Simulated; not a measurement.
# BClGaH₂N: a spread of methods and bases, part 2 of 2

Gaussian basis; the settings change from run to run.

### 7 wB97X-V/def2-TZVPP

Options: relativity set to none, high accuracy, the search for lower states set to off.

File in.yaml:

```yaml
crystal:
  periodic: [false, false, false]
  atoms:
    - {symbol: Cl, position_ang: [0.824557, -2.387935, 0.814375]}
    - {symbol: B, position_ang: [0.193400, -0.838225, 0.325488]}
    - {symbol: N, position_ang: [0.621788, 0.227174, -0.423116]}
    - {symbol: Ga, position_ang: [-1.167078, 0.616364, 0.233950]}
    - {symbol: H, position_ang: [1.492228, 0.382197, -0.918667]}
    - {symbol: H, position_ang: [-1.922893, 1.936327, -0.078130]}
basis:
  gaussian: {orbitals: def2-TZVPP}
hamiltonian: {xc: {name: wB97X-V}, pseudopotentials: {relativity: none}}
accuracy: high
scf: {lower_state_search: off}
```

On the command line:

```console
$ dft run in.yaml --threads 2 --pin off --events-out ev --progress --plain --max-ram 4352MiB
```

Output (excerpt; [...] marks lines left out):

```text
Functional definition: wB97X-V
  name "wB97X-V"
  cite "Mardirossian & Head-Gordon, Phys. Chem. Chem. Phys. 16, 9904 (2014) doi:10.1039/C3CP54374A"
  cite "Becke, J. Chem. Phys. 107, 8554 (1997) doi:10.1063/1.475007"
  cite "Vydrov & Van Voorhis, J. Chem. Phys. 133, 244103 (2010) doi:10.1063/1.3521275"
[...]
      + integral(e_c_pw_opposite_spin*poly(b97_u_opposite, cos0, cos1)) + vv10(b, c)
[...]
2874 factors; integrals over basis functions are off by at most 4.9e-9 eV
425 factors; integrals over basis functions are off by at most 2.4e-9 eV
[...]
mean field -67094.32605687 eV, -2465.6710044225 hartree, gradient 5.0e-8 eV, S^2 0.000000; 0 other end points of the search recorded, 0 dependent functions left out
reference -67094.32605671 eV, -2465.6710044164 hartree; 31, 31 occupied and 149, 149 virtual orbitals, 2874 factors
Total energy: -67094.32605671 eV, -2465.6710044164 hartree
Checks for a lower state left out: stability, starts, cluster_reference, orbital_swaps, neighbouring_geometries, increment
```

Run time: 31 s. Hardware: 2 threads of Arm Neoverse V1, shared host; peak memory 0.87 GiB.

### 8 B97M-V/def2-mTZVPP

Options: unrestricted orbitals, atoms shaken by 0.08 Å, a grid of angular degree 47, the search for lower states set to light.

File in.yaml:

```yaml
crystal:
  periodic: [false, false, false]
  atoms:
    - {symbol: Cl, position_ang: [0.744911, -2.350282, 0.889974]}
    - {symbol: B, position_ang: [0.127939, -0.632240, 0.378959]}
    - {symbol: N, position_ang: [0.500104, 0.362629, -0.358768]}
    - {symbol: Ga, position_ang: [-0.974374, 0.456347, 0.225930]}
    - {symbol: H, position_ang: [1.401698, 0.486721, -0.894646]}
    - {symbol: H, position_ang: [-1.874347, 2.044392, -0.111346]}
basis:
  gaussian: {orbitals: def2-mTZVPP, final_grid: {core_spheres: 20, valence_spheres: 16, degree: 47}}
magnetization: {spin_polarized: true, initial_magnetization: 0}
hamiltonian: {xc: {name: B97M-V}}
scf: {lower_state_search: light}
output: {forces: true}
```

Same command.

Output (excerpt; [...] marks lines left out):

```text
Functional definition: B97M-V
  name "B97M-V"
  cite "Mardirossian & Head-Gordon, J. Chem. Phys. 142, 074111 (2015) doi:10.1063/1.4907719"
  cite "Becke, J. Chem. Phys. 107, 8554 (1997) doi:10.1063/1.475007"
  cite "Vydrov & Van Voorhis, J. Chem. Phys. 133, 244103 (2010) doi:10.1063/1.3521275"
  # Of w^i u^j: cxij and so on, Table III.
[...]
  gx(w, u) = cx00 + cx01*u + cx02*u^2 + (cx10 + cx11*u)*w
  gss(w, u) = css00 + css02*u^2 + css10*w + (css32*w^3 + css42*w^4)*u^2
  gos(w, u) = cos00 + cos01*u + cos03*u^3 + cos10*w + cos32*w^3*u^2
[...]
      + integral(e_c_pw_mod_opposite_spin*gos(b97_w_opposite, b97_u_opposite)) + vv10(b, c)
1081 factors; their error is unknown
[...]
mean field -67083.68590325 eV, -2465.2799859888 hartree, gradient 2.2e-5 eV, S^2 0.000000; 0 other end points of the search recorded, 0 dependent functions left out
[...]
reference -67083.68595867 eV, -2465.2799880258 hartree; 31, 31 occupied and 85, 85 virtual orbitals, 1081 factors
Total energy: -67083.68595867 eV, -2465.2799880258 hartree
Atom 0 at     0.744911    -2.350282     0.889974 Å, force    -0.236742     1.873733    -0.657548 eV/Å
Atom 1 at     0.127939    -0.632240     0.378959 Å, force     9.093408   -14.730571     4.002848 eV/Å
Atom 2 at     0.500104     0.362629    -0.358768 Å, force    12.812836     1.410887    -6.608904 eV/Å
Atom 3 at    -0.974374     0.456347     0.225930 Å, force   -21.087504    13.646231     1.914120 eV/Å
Atom 4 at     1.401698     0.486721    -0.894646 Å, force    -1.492253    -0.024238     0.850168 eV/Å
Atom 5 at    -1.874347     2.044392    -0.111346 Å, force     0.910255    -2.176041     0.499317 eV/Å
Dipole moment:     0.121751     0.298555    -0.251380 e Å
```

It took 11 s on 2 threads of Arm Neoverse V1, shared host.

Largest force 25.191 eV/Å, dipole 1.96 D, ⟨S²⟩ 0.000.

### 9 B2GP-PLYP/pcseg-2

Options: multiplicity 3, atoms shaken by 0.15 Å, a point charge of 2.00 e beside it, the search for lower states set to full.

File in.yaml:

```yaml
crystal:
  periodic: [false, false, false]
  atoms:
    - {symbol: Cl, position_ang: [0.853094, -2.388426, 0.627690]}
    - {symbol: B, position_ang: [0.236178, -0.914709, 0.348738]}
    - {symbol: N, position_ang: [0.565113, 0.384391, -0.403224]}
    - {symbol: Ga, position_ang: [-1.247937, 0.378276, 0.570910]}
    - {symbol: H, position_ang: [1.451949, 0.296688, -0.951598]}
    - {symbol: H, position_ang: [-2.008563, 1.921842, -0.066380]}
basis:
  gaussian: {orbitals: pcseg-2, point_charges: [{charge: 2.00, position_ang: [5.231, -0.256, 0.505]}]}
magnetization: {spin_polarized: true, initial_magnetization: 2}
hamiltonian: {xc: {name: B2GP-PLYP}}
scf: {lower_state_search: full}
output: {forces: true}
```

The command is unchanged.

Output (excerpt; [...] marks lines left out):

```text
Functional definition: B2GP-PLYP
  name "B2GP-PLYP"
  cite "Karton, Tarnopolsky, Lamère, Schatz & Martin, J. Phys. Chem. A 112, 12868 (2008) doi:10.1021/jp801805p"
  cite "Becke, Phys. Rev. A 38, 3098 (1988) doi:10.1103/PhysRevA.38.3098"
  cite "Lee, Yang & Parr, Phys. Rev. B 37, 785 (1988) doi:10.1103/PhysRevB.37.785"
[...]
1038 factors; integrals over basis functions are off by at most 8.6e-4 eV
[...]
mean field -67069.18962526 eV, -2464.7472575988 hartree, gradient 1.6e-6 eV, S^2 2.046491; 10 other end points of the search recorded, 0 dependent functions left out
16 core orbitals not correlated: weight in the atoms' cores, before any rotation towards them, 1.000 or more for the frozen orbitals, at most 0.000 for the correlated occupied ones
reference -67069.18975337 eV, -2464.7472623066 hartree; 16, 14 occupied and 133, 135 virtual orbitals, 1038 factors
second order -19.88683145 eV of doubles, -0.00000000 eV of singles
[...]
Total energy: -67076.34901269 eV, -2465.0103602339 hartree
Atom 0 at     0.853094    -2.388426     0.627690 Å, force     1.543641    -2.844768     0.582832 eV/Å
Atom 1 at     0.236178    -0.914709     0.348738 Å, force     1.816279     3.860292    -3.830182 eV/Å
Atom 2 at     0.565113     0.384391    -0.403224 Å, force     0.092723    -3.787302     2.059702 eV/Å
Atom 3 at    -1.247937     0.378276     0.570910 Å, force    -2.354489     2.640714     1.354288 eV/Å
Atom 4 at     1.451949     0.296688    -0.951598 Å, force    -0.867716     0.224734     0.419165 eV/Å
Atom 5 at    -2.008563     1.921842    -0.066380 Å, force    -0.001278    -0.098078    -0.596729 eV/Å
Dipole moment:    -0.585819    -0.173854    -0.058506 e Å
```

It took 90 s on 2 threads of Arm Neoverse V1, shared host; peak memory 0.87 GiB.

Largest force 5.733 eV/Å, dipole 2.95 D, ⟨S²⟩ 2.046.

### 10 wB97/aug-cc-pVDZ

Options: atoms shaken by 0.03 Å.

File in.yaml:

```yaml
crystal:
  periodic: [false, false, false]
  atoms:
    - {symbol: Cl, position_ang: [0.797177, -2.367822, 0.796249]}
    - {symbol: B, position_ang: [0.171575, -0.868407, 0.296898]}
    - {symbol: N, position_ang: [0.580009, 0.257084, -0.467441]}
    - {symbol: Ga, position_ang: [-1.128142, 0.602294, 0.248770]}
    - {symbol: H, position_ang: [1.524947, 0.365412, -0.938749]}
    - {symbol: H, position_ang: [-1.899362, 1.966168, -0.053392]}
basis:
  gaussian: {orbitals: aug-cc-pVDZ}
hamiltonian: {xc: {name: wB97}}
output: {forces: true}
```

Same command.

Output (excerpt; [...] marks lines left out):

```text
Functional definition: wB97
  name "wB97"
  cite "Chai & Head-Gordon, J. Chem. Phys. 128, 084106 (2008) doi:10.1063/1.2834918"
  cite "Becke, J. Chem. Phys. 107, 8554 (1997) doi:10.1063/1.475007"
[...]
  # The coefficients of nought are those of the uniform gas.
[...]
      + integral(e_c_pw_opposite_spin*poly(b97_u_opposite, 1, cos1, cos2, cos3, cos4))
1312 factors; their error is unknown
589 factors; integrals over basis functions are off by at most 1.6e-5 eV
[...]
mean field -67103.33725722 eV, -2466.0021599274 hartree, gradient 4.0e-5 eV, S^2 0.000000; 0 other end points of the search recorded, 0 dependent functions left out
[...]
reference -67103.33723976 eV, -2466.0021592856 hartree; 31, 31 occupied and 96, 96 virtual orbitals, 1312 factors
Total energy: -67103.33723976 eV, -2466.0021592856 hartree
Atom 0 at     0.797177    -2.367822     0.796249 Å, force     0.612321    -1.228447     0.309618 eV/Å
Atom 1 at     0.171575    -0.868407     0.296898 Å, force    -0.287962     2.040188    -0.810325 eV/Å
Atom 2 at     0.580009     0.257084    -0.467441 Å, force     2.249663    -1.268074    -0.350940 eV/Å
Atom 3 at    -1.128142     0.602294     0.248770 Å, force    -1.291390     1.169393    -0.043503 eV/Å
Atom 4 at     1.524947     0.365412    -0.938749 Å, force    -1.547754    -0.033266     0.646820 eV/Å
Atom 5 at    -1.899362     1.966168    -0.053392 Å, force     0.265122    -0.679795     0.248329 eV/Å
Dipole moment:    -0.086399     0.276016    -0.067440 e Å
```

Run time: 8.5 s. Hardware: 2 threads of Arm Neoverse V1, shared host.

Largest force 2.606 eV/Å, dipole 1.43 D.

### 11 The runs in one table

| level | charge | multiplicity | geometry | functions | energy (eV) | time |
| --- | --- | --- | --- | --- | --- | --- |
| RPBE/cc-pVDZ | 0 | 1 | shaken | 83 | -67094.432 | 8.5 s |
| B97/aug-cc-pVDZ | 0 | 3 | relaxed | 127 | -67091.798 | 26 s |
| B3LYP5/cc-pVTZ | 0 | 1 | relaxed | 165 | -67097.949 | 2.2 s |
| revPBE/ANO-RCC-VTZP | 0 | 1 | shaken | 165 | -67629.713 | 32 s |
| B2GP-PLYP/pcseg-2 | 0 | 1 | shaken | 165 | -67080.547 | 6.5 s |
| wB97X-V/def2-TZVPP | 0 | 1 | relaxed | 180 | -67094.326 | 31 s |
| B97M-V/def2-mTZVPP | 0 | 1 | shaken | 116 | -67083.686 | 11 s |
| B2GP-PLYP/pcseg-2 | 0 | 3 | shaken, point charge | 165 | -67076.349 | 90 s |
| wB97/aug-cc-pVDZ | 0 | 1 | shaken | 127 | -67103.337 | 8.5 s |

### 12 Summary of results

What follows sums up all 2 parts.

```
                                         quantity                    value
                                             runs                        9
                                         quickest    B3LYP5/cc-pVTZ, 2.2 s
                                          slowest  B2GP-PLYP/pcseg-2, 90 s
spread of total energies, same state and geometry                   3.6 eV
```

In words: Run time spans a factor of 42, from B3LYP5/cc-pVTZ to B2GP-PLYP/pcseg-2. The jobs differ in tasks and options as well as level. The totals spread over 4 eV; they can't be compared across methods or bases. At the PBE0-D4/def2-TZVP geometry and in the same state, runs without warnings or point charges leave forces up to 0.36 eV/Å (B3LYP5/cc-pVTZ), against 121.2 eV/Å where the atoms were moved.
